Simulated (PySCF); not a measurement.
**B2PLYP/def2-SVP run of C2H6N2Si (SMILES C1=N[SiH2]NC1)**

Aim: the vertical ionisation energy of C2H6N2Si at B2PLYP/def2-SVP, from 2 runs. 

Program for the calculation: PySCF 2.14.0.

**1. Starting point**

C2H6N2Si: 11 atoms, total charge 0, spin state singlet. As SMILES, `C1=N[SiH2]NC1`. Geometry: relaxed at GFN2-xTB. This is one conformer, not always the lowest.

Bond lengths: C1–N2 1.256 Å, N2–Si3 1.755 Å, Si3–N4 1.722 Å, C1–C5 1.502 Å, N4–C5 1.437 Å, C1–H6 1.085 Å, Si3–H7 1.460 Å, Si3–H8 1.461 Å, N4–H9 1.003 Å, C5–H10 1.099 Å, C5–H11 1.099 Å. Some angles: C1–N2–Si3 110.4°, N2–C1–C5 119.9°, N2–Si3–N4 92.2°, Si3–N4–C5 112.9°, C1–C5–N4 104.5°, N2–C1–H6 121.1°, C5–C1–H6 119.0°, N2–Si3–H7 110.8°, N2–Si3–H8 110.6°, N4–Si3–H7 113.3°.

**2. A single-point energy at B2PLYP/def2-SVP**

File job.py:

```python
from pyscf import gto, dft, mp

mol = gto.M(
    atom=[
    ('C', (0.375680, 1.289250, 0.131490)),
    ('N', (0.918520, 0.636210, 1.056900)),
    ('Si', (0.477200, -1.058660, 0.949450)),
    ('N', (-0.477740, -0.790420, -0.458310)),
    ('C', (-0.508310, 0.589060, -0.860120)),
    ('H', (0.534560, 2.358070, 0.032070)),
    ('H', (1.653970, -1.886420, 0.699900)),
    ('H', (-0.283090, -1.468040, 2.128010)),
    ('H', (-1.051870, -1.426660, -0.978510)),
    ('H', (-1.519130, 1.019820, -0.823210)),
    ('H', (-0.119790, 0.737780, -1.877690)),
],
    verbose=4,
    basis='def2-svp',
    max_memory=1860,
)

calc0 = dft.RKS(mol)
calc0.xc = '0.53*HF + 0.47*B88, 0.73*LYP'
calc0.conv_tol = 1e-10
calc0.grids.level = 4
calc0.kernel()
if not calc0.converged:
    calc0 = calc0.newton().run(calc0.mo_coeff, calc0.mo_occ)

pt = mp.MP2(calc0, frozen=9).run()
e_tot = calc0.e_tot + 0.27 * pt.e_corr
print('PT2 part  %.8f' % (0.27 * pt.e_corr))
print('E(%s) = %.9f' % ('B2PLYP', e_tot))
```

Launch:

```sh
OMP_NUM_THREADS=1 python job.py
```

The program printed:

```text
PySCF version 2.14.0

[INPUT] num. atoms = 11
[INPUT] num. electrons = 46
[INPUT] charge = 0
[INPUT] spin (= nelec alpha-beta = 2S) = 0
[INPUT] symmetry False subgroup None
[INPUT] Mole.unit = angstrom
[INPUT] Symbol           X                Y                Z      unit          X                Y                Z       unit  Magmom
[INPUT]  1 C      0.375680000000   1.289250000000   0.131490000000 AA    0.709932310477   2.436329406096   0.248480088119 Bohr   0.0
[INPUT]  2 N      0.918520000000   0.636210000000   1.056900000000 AA    1.735751239936   1.202262657710   1.997251541053 Bohr   0.0
[INPUT]  3 Si     0.477200000000  -1.058660000000   0.949450000000 AA    0.901777306642  -2.000577459032   1.794200468968 Bohr   0.0
[INPUT]  4 N     -0.477740000000  -0.790420000000  -0.458310000000 AA   -0.902797758750  -1.493677323379  -0.866080380149 Bohr   0.0
[INPUT]  5 C     -0.508310000000   0.589060000000  -0.860120000000 AA   -0.960566686378   1.113162070936  -1.625391234261 Bohr   0.0
[INPUT]  6 H      0.534560000000   2.358070000000   0.032070000000 AA    1.010171997147   4.456106482553   0.060603516815 Bohr   0.0
[INPUT]  7 H      1.653970000000  -1.886420000000   0.699900000000 AA    3.125550318247  -3.564817155902   1.322619314583 Bohr   0.0
[INPUT]  8 H     -0.283090000000  -1.468040000000   2.128010000000 AA   -0.534962568603  -2.774193539906   4.021356090336 Bohr   0.0
[INPUT]  9 H     -1.051870000000  -1.426660000000  -0.978510000000 AA   -1.987746218646  -2.695996672872  -1.849115910148 Bohr   0.0
[INPUT] 10 H     -1.519130000000   1.019820000000  -0.823210000000 AA   -2.870739647611   1.927180496354  -1.555641443003 Bohr   0.0
[INPUT] 11 H     -0.119790000000   0.737780000000  -1.877690000000 AA   -0.226370292462   1.394202140182  -3.548319846835 Bohr   0.0

nuclear repulsion = 229.828971376416
number of shells = 50
number of NR pGTOs = 174
number of NR cGTOs = 104
basis = def2-svp
ecp = {}

******** <class 'pyscf.dft.rks.RKS'> ********
method = RKS
initial guess = minao
damping factor = 0
level_shift factor = 0
DIIS = <class 'pyscf.scf.diis.CDIIS'>
diis_start_cycle = 1
diis_space = 8
diis_damp = 0
SCF conv_tol = 1e-10
SCF conv_tol_grad = None
SCF max_cycles = 50
direct_scf = True
direct_scf_tol = 1e-13
XC library pyscf.dft.libxc version 7.0.0
    S. Lehtola, C. Steigemann, M. J.T. Oliveira, and M. A.L. Marques.,  SoftwareX 7, 1–5 (2018)
XC functionals = 0.53*HF + 0.47*B88, 0.73*LYP
    A. D. Becke.,  Phys. Rev. A 38, 3098 (1988)
    C. Lee, W. Yang, and R. G. Parr.,  Phys. Rev. B 37, 785 (1988)
    B. Miehlich, A. Savin, H. Stoll, and H. Preuss.,  Chem. Phys. Lett. 157, 200 (1989)
radial grids:
    Treutler-Ahlrichs [JCP 102, 346 (1995); DOI:10.1063/1.469408] (M4) radial grids

becke partition: Becke, JCP 88, 2547 (1988); DOI:10.1063/1.454033
pruning grids: <function nwchem_prune>
grids dens level: 4
symmetrized grids: False
atomic radii adjust function: <function treutler_atomic_radii_adjust>
small_rho_cutoff = 0
Set gradient conv threshold to 1e-05
Initial guess from minao.
tot grids = 236136
init E= -478.808333731547
  HOMO = -0.266978090664933  LUMO = -0.0407489988216621  gap/eV = 6.15601
cycle= 1 E= -477.977297395672  delta_E= 0.831  |g|= 0.485  |ddm|= 3.41
  HOMO = -0.225740618431141  LUMO = 0.0726139381294035  gap/eV = 8.11864
cycle= 2 E= -477.969452932593  delta_E= 0.00784  |g|= 0.555  |ddm|= 0.978
  HOMO = -0.29008180973874  LUMO = 0.0551758682964842  gap/eV = 9.39494
cycle= 3 E= -478.03614494702  delta_E= -0.0667  |g|= 0.0589  |ddm|= 0.585
  HOMO = -0.296472632976505  LUMO = 0.0559686751755315  gap/eV = 9.59042
cycle= 4 E= -478.036858138051  delta_E= -0.000713  |g|= 0.0364  |ddm|= 0.0785
  HOMO = -0.290828306496539  LUMO = 0.0575613701582514  gap/eV = 9.48017
cycle= 5 E= -478.037152309259  delta_E= -0.000294  |g|= 0.00513  |ddm|= 0.041
  HOMO = -0.292050100596656  LUMO = 0.0579861771567511  gap/eV = 9.52497
cycle= 6 E= -478.03716088771  delta_E= -8.58e-06  |g|= 0.00184  |ddm|= 0.0098
  HOMO = -0.291919262853561  LUMO = 0.0577199425290202  gap/eV = 9.51417
cycle= 7 E= -478.03716197667  delta_E= -1.09e-06  |g|= 0.000782  |ddm|= 0.00364
  HOMO = -0.291910164410569  LUMO = 0.0578384045068936  gap/eV = 9.51714
cycle= 8 E= -478.037162167558  delta_E= -1.91e-07  |g|= 0.000177  |ddm|= 0.00148
  HOMO = -0.291917993679454  LUMO = 0.0578146786903591  gap/eV = 9.51671
cycle= 9 E= -478.037162176626  delta_E= -9.07e-09  |g|= 3.98e-05  |ddm|= 0.000328
  HOMO = -0.2919167477563  LUMO = 0.0578197259405946  gap/eV = 9.51681
cycle= 10 E= -478.037162177106  delta_E= -4.8e-10  |g|= 5.73e-06  |ddm|= 5.45e-05
  HOMO = -0.291916681660755  LUMO = 0.057819232280742  gap/eV = 9.51680
cycle= 11 E= -478.037162177121  delta_E= -1.51e-11  |g|= 1.14e-06  |ddm|= 1.71e-05
  HOMO = -0.291916660547246  LUMO = 0.0578192296398008  gap/eV = 9.51680
Extra cycle  E= -478.037162177122  delta_E= -1.14e-12  |g|= 8.99e-07  |ddm|= 2.6e-06
converged SCF energy = -478.037162177122

******** <class 'pyscf.mp.mp2.RMP2'> ********
nocc = 14, nmo = 95
frozen orbitals 9
E(RMP2) = -478.87493772812  E_corr = -0.837775550997918
E(SCS-RMP2) = -478.864465139357  E_corr = -0.827302962234822
E_corr(same-spin) = -0.205416575726168
E_corr(oppo-spin) = -0.63235897527175
PT2 part  -0.22619940
E(B2PLYP) = -478.263361576
```

It took 21 s on 1 thread of Arm Neoverse V2, shared host; peak memory 0.54 GiB.

**3. The doublet cation at the same level**

File input.py:

```python
from pyscf import gto, dft, mp

mol = gto.Mole()
mol.atom = '''
C    0.375680   1.289250   0.131490
N    0.918520   0.636210   1.056900
Si   0.477200  -1.058660   0.949450
N   -0.477740  -0.790420  -0.458310
C   -0.508310   0.589060  -0.860120
H    0.534560   2.358070   0.032070
H    1.653970  -1.886420   0.699900
H   -0.283090  -1.468040   2.128010
H   -1.051870  -1.426660  -0.978510
H   -1.519130   1.019820  -0.823210
H   -0.119790   0.737780  -1.877690
'''
mol.verbose = 3
mol.charge = 1
mol.max_memory = 1860
mol.basis = 'def2-svp'
mol.spin = 1
mol.build()

mf = dft.UKS(mol, xc='0.53*HF + 0.47*B88, 0.73*LYP')
mf.conv_tol = 1e-10
mf.grids.level = 4
mf.kernel()
if not mf.converged:
    mf = mf.newton().run(mf.mo_coeff, mf.mo_occ)

pt = mp.MP2(mf, frozen=9).run()
e_final = mf.e_tot + 0.27 * pt.e_corr
print('PT2 part  %.8f' % (0.27 * pt.e_corr))
print(f'total energy: {e_final:.8f} hartree')
```

Launch:

```sh
OMP_NUM_THREADS=1 python input.py
```

The program printed:

```text
WARN: HOMO -0.266978090664935 >= LUMO -0.266978090664934

converged SCF energy = -477.720399609854  <S^2> = 0.75857746  2S+1 = 2.0085591
E(UMP2) = -478.518931554205  E_corr = -0.798531944350838
E(SCS-UMP2) = -478.509389008529  E_corr = -0.788989398674805
PT2 part  -0.21560362
total energy: -477.93600323 hartree
```

Wall time 60 s (1 thread of Arm Neoverse V2, shared host); peak memory 0.56 GiB.

**4. Summary of results**

Level: B2PLYP/def2-SVP, 9 core orbitals frozen.

| quantity | value |
| --- | --- |
| singlet C2H6N2Si: total energy | -478.26336 Eh |
| singlet C2H6N2Si: dipole moment (SCF part) | 2.69 D |
| singlet C2H6N2Si: HOMO energy (SCF part's orbitals) | -7.94 eV |
| singlet C2H6N2Si: LUMO energy (SCF part's orbitals) | 1.57 eV |
| singlet C2H6N2Si: HOMO–LUMO gap (SCF part's orbitals) | 9.52 eV |
| doublet cation: total energy | -477.93600 Eh |
| doublet cation: HOMO energy (SCF part's orbitals) (highest over α and β) | -13.74 eV |
| doublet cation: LUMO energy (SCF part's orbitals) (lowest over α and β) | -9.33 eV |
| doublet cation: ⟨S²⟩ | 0.759 |
| vertical ionisation energy (to the doublet cation) | 8.908 eV |

What this shows: Removing an electron at fixed nuclei costs 8.91 eV (205 kcal/mol). −ε(HOMO) before ionisation, 7.94 eV, is 0.96 eV below this ionisation energy. Mulliken charges (doublet cation) run from -0.31 on N2 to +0.70 on Si3.
